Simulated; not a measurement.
# C3H4BCl: a spread of methods and bases

How do the results and run time of C3H4BCl respond when the settings are drawn wide?

Method: the settings change from run to run; program: unnamed code, Gaussian basis.

### Step 1. The geometry

An earlier PBE0-D4 in a triple-zeta def2 set relaxation fixed the geometry.

SMILES `ClC1=CCB1`, 9 atoms, charge 0, spin multiplicity 1.

Atoms are counted from 1 here; the program's logs count them from 0.

Bond lengths: Cl1–C2 1.692 Å, C2–C3 1.361 Å, C2–B5 1.503 Å, C3–C4 1.501 Å, C3–H6 1.089 Å, C4–B5 1.592 Å, C4–H7 1.090 Å, C4–H8 1.087 Å, B5–H9 1.191 Å. Angles: Cl1–C2–C3 130.2°, Cl1–C2–B5 142.3°, C3–C2–B5 80.2°, C2–C3–C4 102.3°, C2–C3–H6 128.6°, C4–C3–H6 127.8°, C3–C4–B5 73.3°, C3–C4–H7 117.0°, C3–C4–H8 113.5°, B5–C4–H7 119.6°, B5–C4–H8 116.8°, H7–C4–H8 111.6°, C2–B5–C4 92.1°, C2–B5–H9 130.7°, C4–B5–H9 131.7°.

### Step 2. B3LYP5/ANO-RCC-VTZP

Contents of in.yaml:

```yaml
crystal:
  periodic: [false, false, false]
  atoms:
    - {symbol: Cl, position_ang: [1.189921, 2.520996, 0.492164]}
    - {symbol: C, position_ang: [0.344389, 1.108922, 0.099438]}
    - {symbol: C, position_ang: [0.805891, -0.123559, -0.246539]}
    - {symbol: C, position_ang: [-0.464065, -0.871592, -0.529004]}
    - {symbol: B, position_ang: [-0.830038, 0.269383, 0.519143]}
    - {symbol: H, position_ang: [1.809069, -0.531747, -0.129032]}
    - {symbol: H, position_ang: [-0.501299, -1.916871, -0.222333]}
    - {symbol: H, position_ang: [-0.828494, -0.740074, -1.544600]}
    - {symbol: H, position_ang: [-1.436875, 0.238142, 1.543563]}
basis:
  gaussian: {orbitals: ANO-RCC-VTZP}
hamiltonian: {xc: {name: B3LYP5}}
output: {forces: true}
```

Started as:

```bash
dft run in.yaml --threads 2 --pin off --events-out ev --progress --plain --max-ram 4352MiB
```

The program printed, shortened:

```text
Functional definition: B3LYP5
  name "B3LYP5"
  cite "Stephens, Devlin, Chabalowski & Frisch, J. Phys. Chem. 98, 11623 (1994) doi:10.1021/j100096a001"
  cite "Becke, Phys. Rev. A 38, 3098 (1988) doi:10.1103/PhysRevA.38.3098"
  cite "Lee, Yang & Parr, Phys. Rev. B 37, 785 (1988) doi:10.1103/PhysRevB.37.785"
  cite "Vosko, Wilk & Nusair, Can. J. Phys. 58, 1200 (1980) doi:10.1139/p80-159"
[...]
1466 factors; their error is unknown
[...]
mean field -16411.77507015 eV, -603.1216095274 hartree, gradient 4.8e-5 eV, S^2 0.000000; 0 other end points of the search recorded, 0 dependent functions left out
[...]
reference -16411.77535610 eV, -603.1216200360 hartree; 22, 22 occupied and 188, 188 virtual orbitals, 1466 factors
Total energy: -16411.77535610 eV, -603.1216200360 hartree
Relativity: scalar
Atom 0 at     1.189921     2.520996     0.492164 Å, force     0.246815     0.432635     0.120813 eV/Å
Atom 1 at     0.344389     1.108922     0.099438 Å, force    -0.204966    -0.389969    -0.070363 eV/Å
Atom 2 at     0.805891    -0.123559    -0.246539 Å, force     0.367221     0.012314    -0.072184 eV/Å
Atom 3 at    -0.464065    -0.871592    -0.529004 Å, force    -0.153089    -0.176740    -0.082506 eV/Å
Atom 4 at    -0.830038     0.269383     0.519143 Å, force    -0.247967     0.075674     0.210880 eV/Å
Atom 5 at     1.809069    -0.531747    -0.129032 Å, force    -0.068014     0.030420    -0.015235 eV/Å
Atom 6 at    -0.501299    -1.916871    -0.222333 Å, force    -0.004244     0.049672    -0.031857 eV/Å
Atom 7 at    -0.828494    -0.740074    -1.544600 Å, force     0.012492    -0.041186     0.056780 eV/Å
Atom 8 at    -1.436875     0.238142     1.543563 Å, force     0.051751     0.007179    -0.116327 eV/Å
Dipole moment:     0.089305    -0.282359    -0.096422 e Å
```

Wall time 14 s (2 threads of Arm Neoverse V1, shared host); peak memory 0.72 GiB.

Largest force 0.513 eV/Å, dipole 1.50 D.

### Step 3. BHLYP/STO-3G

Changes to in.yaml since step 2:

```diff
@@ -13,4 +13,4 @@
 basis:
-  gaussian: {orbitals: ANO-RCC-VTZP}
-hamiltonian: {xc: {name: B3LYP5}}
+  gaussian: {orbitals: STO-3G}
+hamiltonian: {xc: {name: BHLYP}}
 output: {forces: true}
```

Launched as before.

The program printed, shortened:

```text
Functional definition: BHLYP
  name "BHLYP"
  cite "Becke, J. Chem. Phys. 98, 1372 (1993) doi:10.1063/1.464304"
  cite "Becke, Phys. Rev. A 38, 3098 (1988) doi:10.1103/PhysRevA.38.3098"
  cite "Lee, Yang & Parr, Phys. Rev. B 37, 785 (1988) doi:10.1103/PhysRevB.37.785"
[...]
426 factors; integrals over basis functions are off by at most 6.5e-5 eV
[...]
mean field -16188.30593133 eV, -594.9092701484 hartree, gradient 4.6e-5 eV, S^2 0.000000; 0 other end points of the search recorded, 0 dependent functions left out
[...]
reference -16188.30605645 eV, -594.9092747466 hartree; 22, 22 occupied and 11, 11 virtual orbitals, 426 factors
Total energy: -16188.30605645 eV, -594.9092747466 hartree
Atom 0 at     1.189921     2.520996     0.492164 Å, force     1.254862     2.148128     0.621753 eV/Å
Atom 1 at     0.344389     1.108922     0.099438 Å, force    -1.844835    -2.104628    -0.505697 eV/Å
Atom 2 at     0.805891    -0.123559    -0.246539 Å, force     1.435552    -0.242657    -0.096280 eV/Å
Atom 3 at    -0.464065    -0.871592    -0.529004 Å, force    -0.665399     0.149081     0.327535 eV/Å
Atom 4 at    -0.830038     0.269383     0.519143 Å, force    -0.908796     0.157087     0.846165 eV/Å
Atom 5 at     1.809069    -0.531747    -0.129032 Å, force     0.279660    -0.109145    -0.187982 eV/Å
Atom 6 at    -0.501299    -1.916871    -0.222333 Å, force     0.019511    -0.020525    -0.028304 eV/Å
Atom 7 at    -0.828494    -0.740074    -1.544600 Å, force    -0.018266    -0.011387    -0.119333 eV/Å
Atom 8 at    -1.436875     0.238142     1.543563 Å, force     0.447712     0.034047    -0.857858 eV/Å
Dipole moment:     0.051238    -0.357268    -0.098117 e Å
```

It took 0.85 s on 2 threads of Arm Neoverse V1, shared host.

Largest force 2.844 eV/Å, dipole 1.80 D.

### Step 4. r2SCAN50/def2-TZVPD

This run has density fitting with cc-pVTZ-jkfit, D3(BJ) with three-body dispersion.

Changes to in.yaml since step 3:

```diff
@@ -13,4 +13,4 @@
 basis:
-  gaussian: {orbitals: STO-3G}
-hamiltonian: {xc: {name: BHLYP}}
+  gaussian: {orbitals: def2-TZVPD, fitting: {mean_field: cc-pVTZ-jkfit}}
+hamiltonian: {xc: {name: r2SCAN50}, dispersion: d3bjatm}
 output: {forces: true}
```

Same command.

The program printed, shortened:

```text
Functional definition: r2SCAN50
  name "r2SCAN50"
  cite "Bursch, Neugebauer, Ehlert & Grimme, J. Chem. Phys. 156, 134105 (2022) doi:10.1063/5.0086040"
  cite "Furness, Kaplan, Ning, Perdew & Sun, J. Phys. Chem. Lett. 11, 8208 (2020) doi:10.1021/acs.jpclett.0c02405"
  cite "Furness, Kaplan, Ning, Perdew & Sun, J. Phys. Chem. Lett. 11, 9248 (2020) doi:10.1021/acs.jpclett.0c03077"
  parent r2scan
[...]
557 factors; integrals over basis functions are off by at most 4.1e-1 eV
[...]
mean field -16371.20742143 eV, -601.6307759344 hartree, gradient 2.3e-5 eV, S^2 0.000000; 0 other end points of the search recorded, 0 dependent functions left out
[...]
reference -16371.20743391 eV, -601.6307763933 hartree; 22, 22 occupied and 208, 208 virtual orbitals, 557 factors
Total energy: -16371.27474435 eV, -601.6332500064 hartree
Atom 0 at     1.189921     2.520996     0.492164 Å, force    -0.127910    -0.265884    -0.056776 eV/Å
Atom 1 at     0.344389     1.108922     0.099438 Å, force     0.140477    -0.570094    -0.076478 eV/Å
Atom 2 at     0.805891    -0.123559    -0.246539 Å, force    -0.116828     0.379313     0.185679 eV/Å
Atom 3 at    -0.464065    -0.871592    -0.529004 Å, force     0.024213     0.039131    -0.013041 eV/Å
Atom 4 at    -0.830038     0.269383     0.519143 Å, force     0.134706    -0.035184     0.000467 eV/Å
Atom 5 at     1.809069    -0.531747    -0.129032 Å, force    -0.297359     0.145504    -0.068887 eV/Å
Atom 6 at    -0.501299    -1.916871    -0.222333 Å, force     0.024158     0.311717    -0.075812 eV/Å
Atom 7 at    -0.828494    -0.740074    -1.544600 Å, force     0.129557    -0.028584     0.300867 eV/Å
Atom 8 at    -1.436875     0.238142     1.543563 Å, force     0.088986     0.024082    -0.196020 eV/Å
Dipole moment:     0.082756    -0.309110    -0.098441 e Å
```

It took 8 s on 2 threads of Arm Neoverse V1, shared host; peak memory 0.37 GiB.

Largest force 0.592 eV/Å, dipole 1.61 D.

### Step 5. B2PLYP/aug-cc-pVDZ

Set apart from the defaults: finite nuclei, high accuracy, the search for lower states set to full.

Changes to in.yaml since step 4:

```diff
@@ -13,4 +13,5 @@
 basis:
-  gaussian: {orbitals: def2-TZVPD, fitting: {mean_field: cc-pVTZ-jkfit}}
-hamiltonian: {xc: {name: r2SCAN50}, dispersion: d3bjatm}
-output: {forces: true}
+  gaussian: {orbitals: aug-cc-pVDZ, nuclear_model: gaussian}
+hamiltonian: {xc: {name: B2PLYP}}
+accuracy: high
+scf: {lower_state_search: full}
```

Same command.

The program printed, shortened:

```text
Functional definition: B2PLYP
  name "B2PLYP"
  cite "Grimme, J. Chem. Phys. 124, 034108 (2006) doi:10.1063/1.2148954"
  cite "Becke, Phys. Rev. A 38, 3098 (1988) doi:10.1103/PhysRevA.38.3098"
  cite "Lee, Yang & Parr, Phys. Rev. B 37, 785 (1988) doi:10.1103/PhysRevB.37.785"
[...]
2994 factors; integrals over basis functions are off by at most 3.6e-9 eV
[...]
mean field -16359.94696541 eV, -601.2169618086 hartree, gradient 5.9e-8 eV, S^2 0.000000; 0 other end points of the search recorded, 0 dependent functions left out
9 core orbitals not correlated: weight in the atoms' cores, before any rotation towards them, 1.000 or more for the frozen orbitals, at most 0.000 for the correlated occupied ones
reference -16359.94699986 eV, -601.2169630744 hartree; 13, 13 occupied and 133, 133 virtual orbitals, 2994 factors
second order -21.49826621 eV of doubles, -0.00000000 eV of singles
Total energy: -16365.75153173 eV, -601.4302756864 hartree
```

Run time: 19 s. Hardware: 2 threads of Arm Neoverse V1, shared host; peak memory 0.73 GiB.

### Step 6. r2SCAN/def2-SVP

Options: D3(BJ) with three-body dispersion.

Changes to in.yaml since step 5:

```diff
@@ -13,5 +13,4 @@
 basis:
-  gaussian: {orbitals: aug-cc-pVDZ, nuclear_model: gaussian}
-hamiltonian: {xc: {name: B2PLYP}}
-accuracy: high
-scf: {lower_state_search: full}
+  gaussian: {orbitals: def2-SVP}
+hamiltonian: {xc: {name: r2SCAN}, dispersion: d3bjatm}
+output: {forces: true}
```

Launched as before.

The program printed, shortened:

```text
Functional definition: r2SCAN
  name "r2SCAN"
  cite "Furness, Kaplan, Ning, Perdew & Sun, J. Phys. Chem. Lett. 11, 8208 (2020) doi:10.1021/acs.jpclett.0c02405"
  cite "Furness, Kaplan, Ning, Perdew & Sun, J. Phys. Chem. Lett. 11, 9248 (2020) doi:10.1021/acs.jpclett.0c03077"
  parent r2scan
[...]
1055 factors; their error is unknown
[...]
mean field -16363.45282244 eV, -601.3457996778 hartree, gradient 2.9e-5 eV, S^2 0.000000; 0 other end points of the search recorded, 0 dependent functions left out
[...]
reference -16363.45283101 eV, -601.3457999931 hartree; 22, 22 occupied and 72, 72 virtual orbitals, 1055 factors
Total energy: -16363.50514942 eV, -601.3477226589 hartree
Atom 0 at     1.189921     2.520996     0.492164 Å, force     0.203761     0.339774     0.104941 eV/Å
Atom 1 at     0.344389     1.108922     0.099438 Å, force    -0.159851     0.535128    -0.026166 eV/Å
Atom 2 at     0.805891    -0.123559    -0.246539 Å, force    -0.069802    -0.350100    -0.169372 eV/Å
Atom 3 at    -0.464065    -0.871592    -0.529004 Å, force     0.025456     0.031540     0.088353 eV/Å
Atom 4 at    -0.830038     0.269383     0.519143 Å, force    -0.092534    -0.040114    -0.113113 eV/Å
Atom 5 at     1.809069    -0.531747    -0.129032 Å, force     0.391130    -0.174541     0.075055 eV/Å
Atom 6 at    -0.501299    -1.916871    -0.222333 Å, force    -0.020483    -0.352123     0.093636 eV/Å
Atom 7 at    -0.828494    -0.740074    -1.544600 Å, force    -0.137495     0.043893    -0.341154 eV/Å
Atom 8 at    -1.436875     0.238142     1.543563 Å, force    -0.140182    -0.033457     0.287820 eV/Å
Dipole moment:     0.115890    -0.268780    -0.096770 e Å
```

It took 3 s on 2 threads of Arm Neoverse V1, shared host.

Largest force 0.559 eV/Å, dipole 1.48 D.

### Step 7. wB97/def2-mTZVPP

Options: charge +1, multiplicity 2, a grid of angular degree 47, finite nuclei.

Changes to in.yaml since step 6:

```diff
@@ -13,4 +13,5 @@
 basis:
-  gaussian: {orbitals: def2-SVP}
-hamiltonian: {xc: {name: r2SCAN}, dispersion: d3bjatm}
-output: {forces: true}
+  gaussian: {orbitals: def2-mTZVPP, final_grid: {core_spheres: 20, valence_spheres: 16, degree: 47}, nuclear_model: gaussian}
+total_charge: 1
+magnetization: {spin_polarized: true, initial_magnetization: 1}
+hamiltonian: {xc: {name: wB97}}
```

The command is unchanged.

The program printed, shortened:

```text
Functional definition: wB97
  name "wB97"
  cite "Chai & Head-Gordon, J. Chem. Phys. 128, 084106 (2008) doi:10.1063/1.2834918"
  cite "Becke, J. Chem. Phys. 107, 8554 (1997) doi:10.1063/1.475007"
[...]
  # The coefficients of nought are those of the uniform gas.
[...]
      + integral(e_c_pw_opposite_spin*poly(b97_u_opposite, 1, cos1, cos2, cos3, cos4))
1220 factors; their error is unknown
375 factors; integrals over basis functions are off by at most 2.6e-5 eV
[...]
mean field -16364.25279167 eV, -601.3751980049 hartree, gradient 5.7e-5 eV, S^2 0.759113; 4 other end points of the search recorded, 0 dependent functions left out
reference -16364.25278209 eV, -601.3751976530 hartree; 22, 21 occupied and 101, 102 virtual orbitals, 1220 factors
Total energy: -16364.25278209 eV, -601.3751976530 hartree
```

It took 12 s on 2 threads of Arm Neoverse V1, shared host; peak memory 0.3 GiB.

⟨S²⟩ 0.759.

### Step 8. PBE0-DH/aug-cc-pVDZ

Changes to in.yaml since step 7:

```diff
@@ -13,5 +13,4 @@
 basis:
-  gaussian: {orbitals: def2-mTZVPP, final_grid: {core_spheres: 20, valence_spheres: 16, degree: 47}, nuclear_model: gaussian}
-total_charge: 1
-magnetization: {spin_polarized: true, initial_magnetization: 1}
-hamiltonian: {xc: {name: wB97}}
+  gaussian: {orbitals: aug-cc-pVDZ}
+hamiltonian: {xc: {name: PBE0-DH}}
+output: {forces: true}
```

Launched as before.

The program printed, shortened:

```text
Functional definition: PBE0-DH
  name "PBE0-DH"
  cite "Brémond & Adamo, J. Chem. Phys. 135, 024106 (2011) doi:10.1063/1.3604569"
  cite "Perdew, Burke & Ernzerhof, Phys. Rev. Lett. 77, 3865 (1996) doi:10.1103/PhysRevLett.77.3865"
[...]
1548 factors; integrals over basis functions are off by at most 4.6e-4 eV
[...]
mean field -16361.68414683 eV, -601.2808020480 hartree, gradient 7.1e-6 eV, S^2 0.000000; 0 other end points of the search recorded, 0 dependent functions left out
9 core orbitals not correlated: weight in the atoms' cores, before any rotation towards them, 1.000 or more for the frozen orbitals, at most 0.000 for the correlated occupied ones
reference -16361.68418539 eV, -601.2808034653 hartree; 13, 13 occupied and 133, 133 virtual orbitals, 1548 factors
second order -21.78017133 eV of doubles, -0.00000000 eV of singles
[...]
Total energy: -16364.40670681 eV, -601.3808542819 hartree
Atom 0 at     1.189921     2.520996     0.492164 Å, force     0.185291     0.271858     0.094155 eV/Å
Atom 1 at     0.344389     1.108922     0.099438 Å, force    -0.195440     0.046499    -0.099462 eV/Å
Atom 2 at     0.805891    -0.123559    -0.246539 Å, force     0.211609    -0.199565    -0.111526 eV/Å
Atom 3 at    -0.464065    -0.871592    -0.529004 Å, force    -0.046313     0.025056     0.004024 eV/Å
Atom 4 at    -0.830038     0.269383     0.519143 Å, force    -0.206333    -0.025606     0.061262 eV/Å
Atom 5 at     1.809069    -0.531747    -0.129032 Å, force     0.123708    -0.044491     0.009610 eV/Å
Atom 6 at    -0.501299    -1.916871    -0.222333 Å, force     0.007981    -0.102709     0.054718 eV/Å
Atom 7 at    -0.828494    -0.740074    -1.544600 Å, force    -0.028064     0.030460    -0.101689 eV/Å
Atom 8 at    -1.436875     0.238142     1.543563 Å, force    -0.052438    -0.001503     0.088910 eV/Å
Dipole moment:     0.087105    -0.302785    -0.099403 e Å
```

Wall time 16 s (2 threads of Arm Neoverse V1, shared host); peak memory 0.57 GiB.

Largest force 0.342 eV/Å, dipole 1.59 D.

### Step 9. B97/6-31G

Changes to in.yaml since step 8:

```diff
@@ -13,4 +13,4 @@
 basis:
-  gaussian: {orbitals: aug-cc-pVDZ}
-hamiltonian: {xc: {name: PBE0-DH}}
+  gaussian: {orbitals: 6-31G}
+hamiltonian: {xc: {name: B97}}
 output: {forces: true}
```

Launched as before.

The program printed, shortened:

```text
Functional definition: B97
  name "B97"
  cite "Becke, J. Chem. Phys. 107, 8554 (1997) doi:10.1063/1.475007"
[...]
      + integral(e_c_pw_opposite_spin*poly(b97_u_opposite, cos0, cos1, cos2))
775 factors; integrals over basis functions are off by at most 2.1e-4 eV
[...]
mean field -16368.41026741 eV, -601.5279824203 hartree, gradient 2.2e-5 eV, S^2 0.000000; 0 other end points of the search recorded, 0 dependent functions left out
[...]
reference -16368.41028438 eV, -601.5279830438 hartree; 22, 22 occupied and 35, 35 virtual orbitals, 775 factors
Total energy: -16368.41028438 eV, -601.5279830438 hartree
Atom 0 at     1.189921     2.520996     0.492164 Å, force     1.128965     2.035926     0.548419 eV/Å
Atom 1 at     0.344389     1.108922     0.099438 Å, force    -1.055670    -0.974666    -0.309192 eV/Å
Atom 2 at     0.805891    -0.123559    -0.246539 Å, force     1.396485    -0.620104    -0.368068 eV/Å
Atom 3 at    -0.464065    -0.871592    -0.529004 Å, force    -0.332075    -0.515366    -0.200487 eV/Å
Atom 4 at    -0.830038     0.269383     0.519143 Å, force    -1.079923     0.281407     0.565862 eV/Å
Atom 5 at     1.809069    -0.531747    -0.129032 Å, force     0.065781    -0.034372    -0.064575 eV/Å
Atom 6 at    -0.501299    -1.916871    -0.222333 Å, force    -0.045738    -0.132762    -0.006740 eV/Å
Atom 7 at    -0.828494    -0.740074    -1.544600 Å, force    -0.099712    -0.035478    -0.141182 eV/Å
Atom 8 at    -1.436875     0.238142     1.543563 Å, force     0.021887    -0.004586    -0.024036 eV/Å
Dipole moment:     0.090957    -0.339795    -0.095324 e Å
```

Wall time 3.3 s (2 threads of Arm Neoverse V1, shared host).

Largest force 2.392 eV/Å, dipole 1.75 D.

### Step 10. wB97/6-31++G**

Set apart from the defaults: a point charge of -1.00 e beside it.

Changes to in.yaml since step 9:

```diff
@@ -13,4 +13,4 @@
 basis:
-  gaussian: {orbitals: 6-31G}
-hamiltonian: {xc: {name: B97}}
+  gaussian: {orbitals: "6-31++G**", point_charges: [{charge: -1.00, position_ang: [4.594, 0.872, 0.468]}]}
+hamiltonian: {xc: {name: wB97}}
 output: {forces: true}
```

Launched as before.

The program printed, shortened:

```text
Functional definition: wB97
  name "wB97"
  cite "Chai & Head-Gordon, J. Chem. Phys. 128, 084106 (2008) doi:10.1063/1.2834918"
  cite "Becke, J. Chem. Phys. 107, 8554 (1997) doi:10.1063/1.475007"
[...]
  # The coefficients of nought are those of the uniform gas.
[...]
      + integral(e_c_pw_opposite_spin*poly(b97_u_opposite, 1, cos1, cos2, cos3, cos4))
1233 factors; their error is unknown
437 factors; integrals over basis functions are off by at most 4.1e-5 eV
[...]
mean field -16372.68662541 eV, -601.6851356783 hartree, gradient 7.6e-5 eV, S^2 0.000000; 0 other end points of the search recorded, 0 dependent functions left out
[...]
reference -16372.68660148 eV, -601.6851347990 hartree; 22, 22 occupied and 101, 101 virtual orbitals, 1233 factors
Total energy: -16372.68660148 eV, -601.6851347990 hartree
Atom 0 at     1.189921     2.520996     0.492164 Å, force     0.045444     0.137996     0.052097 eV/Å
Atom 1 at     0.344389     1.108922     0.099438 Å, force    -0.202057     0.255838    -0.095904 eV/Å
Atom 2 at     0.805891    -0.123559    -0.246539 Å, force     0.271312    -0.126169     0.145109 eV/Å
Atom 3 at    -0.464065    -0.871592    -0.529004 Å, force    -0.319520    -0.020903    -0.067253 eV/Å
Atom 4 at    -0.830038     0.269383     0.519143 Å, force     0.258044    -0.007917    -0.075963 eV/Å
Atom 5 at     1.809069    -0.531747    -0.129032 Å, force     0.244106     0.116209     0.047696 eV/Å
Atom 6 at    -0.501299    -1.916871    -0.222333 Å, force     0.019681    -0.188281     0.032908 eV/Å
Atom 7 at    -0.828494    -0.740074    -1.544600 Å, force    -0.042564    -0.012079    -0.163356 eV/Å
Atom 8 at    -1.436875     0.238142     1.543563 Å, force    -0.119749    -0.022330     0.166977 eV/Å
Dipole moment:     0.443936    -0.274499    -0.088052 e Å
```

Run time: 6.5 s. Hardware: 2 threads of Arm Neoverse V1, shared host; peak memory 0.25 GiB.

Largest force 0.340 eV/Å, dipole 2.54 D.

### Step 11. All runs side by side

| level | charge | multiplicity | geometry | functions | energy (eV) | time |
| --- | --- | --- | --- | --- | --- | --- |
| B3LYP5/ANO-RCC-VTZP | 0 | 1 | relaxed | 210 | -16411.775 | 14 s |
| BHLYP/STO-3G | 0 | 1 | relaxed | 33 | -16188.306 | 0.85 s |
| r2SCAN50/def2-TZVPD | 0 | 1 | relaxed | 230 | -16371.275 | 8 s |
| B2PLYP/aug-cc-pVDZ | 0 | 1 | relaxed | 155 | -16365.752 | 19 s |
| r2SCAN/def2-SVP | 0 | 1 | relaxed | 94 | -16363.505 | 3 s |
| wB97/def2-mTZVPP | 1 | 2 | relaxed | 123 | -16364.253 | 12 s |
| PBE0-DH/aug-cc-pVDZ | 0 | 1 | relaxed | 155 | -16364.407 | 16 s |
| B97/6-31G | 0 | 1 | relaxed | 57 | -16368.410 | 3.3 s |
| wB97/6-31++G** | 0 | 1 | relaxed, point charge | 123 | -16372.687 | 6.5 s |

### Step 12. Summary of results

| quantity | value |
| --- | --- |
| runs | 9 |
| quickest | BHLYP/STO-3G, 0.85 s |
| slowest | B2PLYP/aug-cc-pVDZ, 19 s |
| spread of total energies, same state and geometry | 223.5 eV |
| dipole, same state and geometry | 1.48 to 1.80 D |

In words: Run time spans a factor of 22, from BHLYP/STO-3G to B2PLYP/aug-cc-pVDZ. The jobs differ in tasks and options as well as level. Total energies at one charge and spin differ by 223 eV between levels, so only differences within one level mean anything. Some of these runs are scalar-relativistic and others not, which shifts the totals of all-electron atoms past neon by eV; core potentials, where a basis has them, take the core out of the total altogether. At the PBE0-D4/def2-TZVP geometry and in the same state, runs without warnings or point charges leave forces up to 2.84 eV/Å (BHLYP/STO-3G). At that geometry and state the dipole changes by 21 % between the lowest and highest value.
